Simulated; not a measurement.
# CH5FSSi: single points with varied inputs, part 2 of 2

Gaussian basis; the settings change from run to run.

**7. B3LYP/def2-SVP**

Set apart from the defaults: charge +1, multiplicity 2, restricted open-shell orbitals, atoms shaken by 0.08 Å, D3(BJ) with three-body dispersion, relativity set to scalar.

Contents of in.yaml:

```yaml
crystal:
  periodic: [false, false, false]
  atoms:
    - {symbol: C, position_ang: [-0.399997, 0.495151, -1.126895]}
    - {symbol: Si, position_ang: [0.718618, -0.585579, 0.475382]}
    - {symbol: F, position_ang: [1.868093, -0.003052, 0.585296]}
    - {symbol: S, position_ang: [-0.742509, -0.789258, 2.059063]}
    - {symbol: H, position_ang: [-1.045260, 0.083913, -1.395324]}
    - {symbol: H, position_ang: [-0.471087, 1.484766, -0.549819]}
    - {symbol: H, position_ang: [0.334363, 0.531792, -2.025724]}
    - {symbol: H, position_ang: [0.787142, -2.072256, -0.177632]}
    - {symbol: H, position_ang: [-1.124344, 0.443878, 1.892433]}
basis:
  gaussian: {orbitals: def2-SVP}
total_charge: 1
magnetization: {spin_polarized: false, initial_magnetization: 1}
hamiltonian: {xc: {name: B3LYP}, dispersion: d3bjatm, pseudopotentials: {relativity: scalar}}
output: {forces: true}
```

Launch:

```bash
> dft run in.yaml --threads 2 --pin off --events-out ev --progress --plain --max-ram 32768MiB --backend cpu
```

Output (excerpt; [...] marks lines left out):

```text
Functional definition: B3LYP
  name "B3LYP"
  cite "Stephens, Devlin, Chabalowski & Frisch, J. Phys. Chem. 98, 11623 (1994) doi:10.1021/j100096a001"
  cite "Becke, Phys. Rev. A 38, 3098 (1988) doi:10.1103/PhysRevA.38.3098"
  cite "Lee, Yang & Parr, Phys. Rev. B 37, 785 (1988) doi:10.1103/PhysRevB.37.785"
  cite "Vosko, Wilk & Nusair, Can. J. Phys. 58, 1200 (1980) doi:10.1139/p80-159"
[...]
862 factors; integrals over basis functions are off by at most 1.0e-3 eV
[...]
mean field -22570.23225942 eV, -829.4407368807 hartree, gradient 5.5e-5 eV, S^2 0.750000; 3 other end points of the search recorded, 0 dependent functions left out
[...]
reference -22570.23248611 eV, -829.4407452115 hartree; 25, 24 occupied and 64, 65 virtual orbitals, 862 factors
Total energy: -22570.58222604 eV, -829.4535979168 hartree
Relativity: scalar
Atom 0 at    -0.399997     0.495151    -1.126895 Å, force    20.716167    13.007534     7.118787 eV/Å
Atom 1 at     0.718618    -0.585579     0.475382 Å, force   -24.907866   -15.059937    -4.143080 eV/Å
Atom 2 at     1.868093    -0.003052     0.585296 Å, force    24.252537    12.916566     2.658421 eV/Å
Atom 3 at    -0.742509    -0.789258     2.059063 Å, force     0.645868    -0.952333    -0.636176 eV/Å
Atom 4 at    -1.045260     0.083913    -1.395324 Å, force   -19.714965   -12.020172    -6.908187 eV/Å
Atom 5 at    -0.471087     1.484766    -0.549819 Å, force    -0.246847    -1.315532    -0.843012 eV/Å
Atom 6 at     0.334363     0.531792    -2.025724 Å, force    -0.435809    -0.046328     1.719447 eV/Å
Atom 7 at     0.787142    -2.072256    -0.177632 Å, force     0.175504     1.752610     0.666430 eV/Å
Atom 8 at    -1.124344     0.443878     1.892433 Å, force    -0.484589     1.717592     0.367370 eV/Å
Dipole moment:    -0.204828     0.329041    -0.353045 e Å
```

Run time: 6.5 s. Hardware: 2 threads, shared host.

Largest force 29.400 eV/Å.

**8. CAM-B3LYP/cc-pVTZ-DK**

Options: multiplicity 3, restricted open-shell orbitals, a grid of angular degree 47, D3(BJ) dispersion.

Contents of in.yaml:

```yaml
crystal:
  periodic: [false, false, false]
  atoms:
    - {symbol: C, position_ang: [-0.235463, 0.468409, -1.033024]}
    - {symbol: Si, position_ang: [0.527368, -0.559642, 0.304382]}
    - {symbol: F, position_ang: [1.929778, 0.112451, 0.687620]}
    - {symbol: S, position_ang: [-0.718757, -0.730238, 2.016880]}
    - {symbol: H, position_ang: [-1.176503, 0.025076, -1.364951]}
    - {symbol: H, position_ang: [-0.438589, 1.481577, -0.677812]}
    - {symbol: H, position_ang: [0.439874, 0.537863, -1.889451]}
    - {symbol: H, position_ang: [0.803196, -1.956197, -0.102851]}
    - {symbol: H, position_ang: [-1.042304, 0.574302, 2.042106]}
basis:
  gaussian: {orbitals: cc-pVTZ-DK, final_grid: {core_spheres: 20, valence_spheres: 16, degree: 47}}
magnetization: {spin_polarized: false, initial_magnetization: 2}
hamiltonian: {xc: {name: CAM-B3LYP}, dispersion: d3bj}
```

Same command.

Output (excerpt; [...] marks lines left out):

```text
Functional definition: CAM-B3LYP
  name "CAM-B3LYP"
  cite "Yanai, Tew & Handy, Chem. Phys. Lett. 393, 51 (2004) doi:10.1016/j.cplett.2004.06.011"
  cite "Iikura, Tsuneda, Yanai & Hirao, J. Chem. Phys. 115, 3540 (2001) doi:10.1063/1.1383587"
  cite "Becke, Phys. Rev. A 38, 3098 (1988) doi:10.1103/PhysRevA.38.3098"
  cite "Lee, Yang & Parr, Phys. Rev. B 37, 785 (1988) doi:10.1103/PhysRevB.37.785"
  cite "Vosko, Wilk & Nusair, Can. J. Phys. 58, 1200 (1980) doi:10.1139/p80-159"
[...]
  # Exact exchange under (alpha + beta erf(omega r))/r, Becke's under what is left of 1/r.
[...]
1182 factors; their error is unknown
279 factors; integrals over basis functions are off by at most 1.3e-5 eV
[...]
mean field -22595.91717285 eV, -830.3846400396 hartree, gradient 1.9e-5 eV, S^2 2.000000; 5 other end points of the search recorded, 0 dependent functions left out
reference -22595.91729758 eV, -830.3846446233 hartree; 26, 24 occupied and 172, 174 virtual orbitals, 1182 factors
Total energy: -22596.07840164 eV, -830.3905650881 hartree
Relativity: scalar
```

It took 23 s on 2 threads, shared host; peak memory 0.84 GiB.

**9. revPBE/pcseg-2**

Options: charge -1, multiplicity 2, restricted open-shell orbitals, D3(BJ) with three-body dispersion.

Changes to in.yaml since step 8:

```diff
@@ -13,4 +13,5 @@
 basis:
-  gaussian: {orbitals: cc-pVTZ-DK, final_grid: {core_spheres: 20, valence_spheres: 16, degree: 47}}
-magnetization: {spin_polarized: false, initial_magnetization: 2}
-hamiltonian: {xc: {name: CAM-B3LYP}, dispersion: d3bj}
+  gaussian: {orbitals: pcseg-2}
+total_charge: -1
+magnetization: {spin_polarized: false, initial_magnetization: 1}
+hamiltonian: {xc: {name: revPBE}, dispersion: d3bjatm}
```

Same command.

Output (excerpt; [...] marks lines left out):

```text
Functional definition: revPBE
  name "revPBE"
  cite "Zhang & Yang, Phys. Rev. Lett. 80, 890 (1998) doi:10.1103/PhysRevLett.80.890"
  cite "Perdew, Burke & Ernzerhof, Phys. Rev. Lett. 77, 3865 (1996) doi:10.1103/PhysRevLett.77.3865"
[...]
1083 factors; their error is unknown
[...]
mean field -22547.67278920 eV, -828.6116916417 hartree, gradient 2.8e-5 eV, S^2 0.750000; 12 other end points of the search recorded, 0 dependent functions left out
reference -22547.67284805 eV, -828.6116938042 hartree; 26, 25 occupied and 172, 173 virtual orbitals, 1083 factors
Total energy: -22548.14502862 eV, -828.6290461201 hartree
```

It took 21 s on 2 threads, shared host.

**10. BHLYP/def2-SVPD**

This run has charge +1, multiplicity 2, D3(BJ) dispersion, the search for lower states set to light.

Changes to in.yaml since step 9:

```diff
@@ -13,5 +13,7 @@
 basis:
-  gaussian: {orbitals: pcseg-2}
-total_charge: -1
-magnetization: {spin_polarized: false, initial_magnetization: 1}
-hamiltonian: {xc: {name: revPBE}, dispersion: d3bjatm}
+  gaussian: {orbitals: def2-SVPD}
+total_charge: 1
+magnetization: {spin_polarized: true, initial_magnetization: 1}
+hamiltonian: {xc: {name: BHLYP}, dispersion: d3bj}
+scf: {lower_state_search: light}
+output: {forces: true}
```

Same command.

Output (excerpt; [...] marks lines left out):

```text
Functional definition: BHLYP
  name "BHLYP"
  cite "Becke, J. Chem. Phys. 98, 1372 (1993) doi:10.1063/1.464304"
  cite "Becke, Phys. Rev. A 38, 3098 (1988) doi:10.1103/PhysRevA.38.3098"
  cite "Lee, Yang & Parr, Phys. Rev. B 37, 785 (1988) doi:10.1103/PhysRevB.37.785"
[...]
1295 factors; integrals over basis functions are off by at most 1.2e-3 eV
[...]
mean field -22531.01447705 eV, -827.9995099615 hartree, gradient 2.7e-5 eV, S^2 0.755373; 2 other end points of the search recorded, 0 dependent functions left out
[...]
reference -22531.01467985 eV, -827.9995174140 hartree; 25, 24 occupied and 109, 110 virtual orbitals, 1295 factors
Total energy: -22531.30119288 eV, -828.0100465739 hartree
Atom 0 at    -0.235463     0.468409    -1.033024 Å, force    -0.746228     0.022762     0.712430 eV/Å
Atom 1 at     0.527368    -0.559642     0.304382 Å, force     2.327259    -0.320058    -3.780200 eV/Å
Atom 2 at     1.929778     0.112451     0.687620 Å, force    -0.192390     0.078315     0.788020 eV/Å
Atom 3 at    -0.718757    -0.730238     2.016880 Å, force    -1.149143    -0.177331     1.654714 eV/Å
Atom 4 at    -1.176503     0.025076    -1.364951 Å, force    -0.051691     0.052956    -0.144053 eV/Å
Atom 5 at    -0.438589     1.481577    -0.677812 Å, force    -0.012770     0.061247    -0.066644 eV/Å
Atom 6 at     0.439874     0.537863    -1.889451 Å, force     0.195650    -0.215655     0.132817 eV/Å
Atom 7 at     0.803196    -1.956197    -0.102851 Å, force    -0.252361     0.148841     0.448984 eV/Å
Atom 8 at    -1.042304     0.574302     2.042106 Å, force    -0.118327     0.348923     0.253931 eV/Å
Dipole moment:    -0.881340    -0.045679     0.353855 e Å
```

Wall time 9.5 s (2 threads, shared host); peak memory 0.42 GiB.

Largest force 4.451 eV/Å, ⟨S²⟩ 0.755.

**11. The runs in one table**

| level | charge | multiplicity | geometry | functions | energy (eV) | time |
| --- | --- | --- | --- | --- | --- | --- |
| HSE06/6-31G | 0 | 1 | shaken | 54 | -22534.123 | 2 s |
| RPA/def2-SVPD | 0 | 1 | relaxed | 134 | -22512.927 | 5.5 s |
| B2GP-PLYP/x2c-TZVPPall | 0 | 1 | relaxed | 216 | -22590.469 | 20 s |
| r2SCAN/STO-3G | 0 | 1 | shaken | 33 | -22283.513 | 1.1 s |
| wB97M-V/STO-3G | 0 | 1 | shaken | 33 | -22246.850 | 4.3 s |
| B3LYP/def2-SVP | 1 | 2 | shaken | 89 | -22570.582 | 6.5 s |
| CAM-B3LYP/cc-pVTZ-DK | 0 | 3 | relaxed | 198 | -22596.078 | 23 s |
| revPBE/pcseg-2 | -1 | 2 | relaxed | 198 | -22548.145 | 21 s |
| BHLYP/def2-SVPD | 1 | 2 | relaxed | 134 | -22531.301 | 9.5 s |

**12. Summary of results**

The summary covers parts 1 to 2.

| quantity | value |
| --- | --- |
| runs | 9 |
| quickest | r2SCAN/STO-3G, 1.1 s |
| slowest | CAM-B3LYP/cc-pVTZ-DK, 23 s |
| spread of total energies, same state and geometry | 77.5 eV |

What this shows: Run time spans a factor of 20, from r2SCAN/STO-3G to CAM-B3LYP/cc-pVTZ-DK. The jobs differ in tasks and options as well as level. The totals spread over 78 eV; they can't be compared across methods or bases. Some of these runs are scalar-relativistic and others not, which shifts the totals of all-electron atoms past neon by eV; core potentials, where a basis has them, take the core out of the total altogether. At the PBE0-D4/def2-TZVP geometry and in the same state, runs without warnings or point charges leave forces up to 0.22 eV/Å (B2GP-PLYP/x2c-TZVPPall), against 7.4 eV/Å where the atoms were moved.
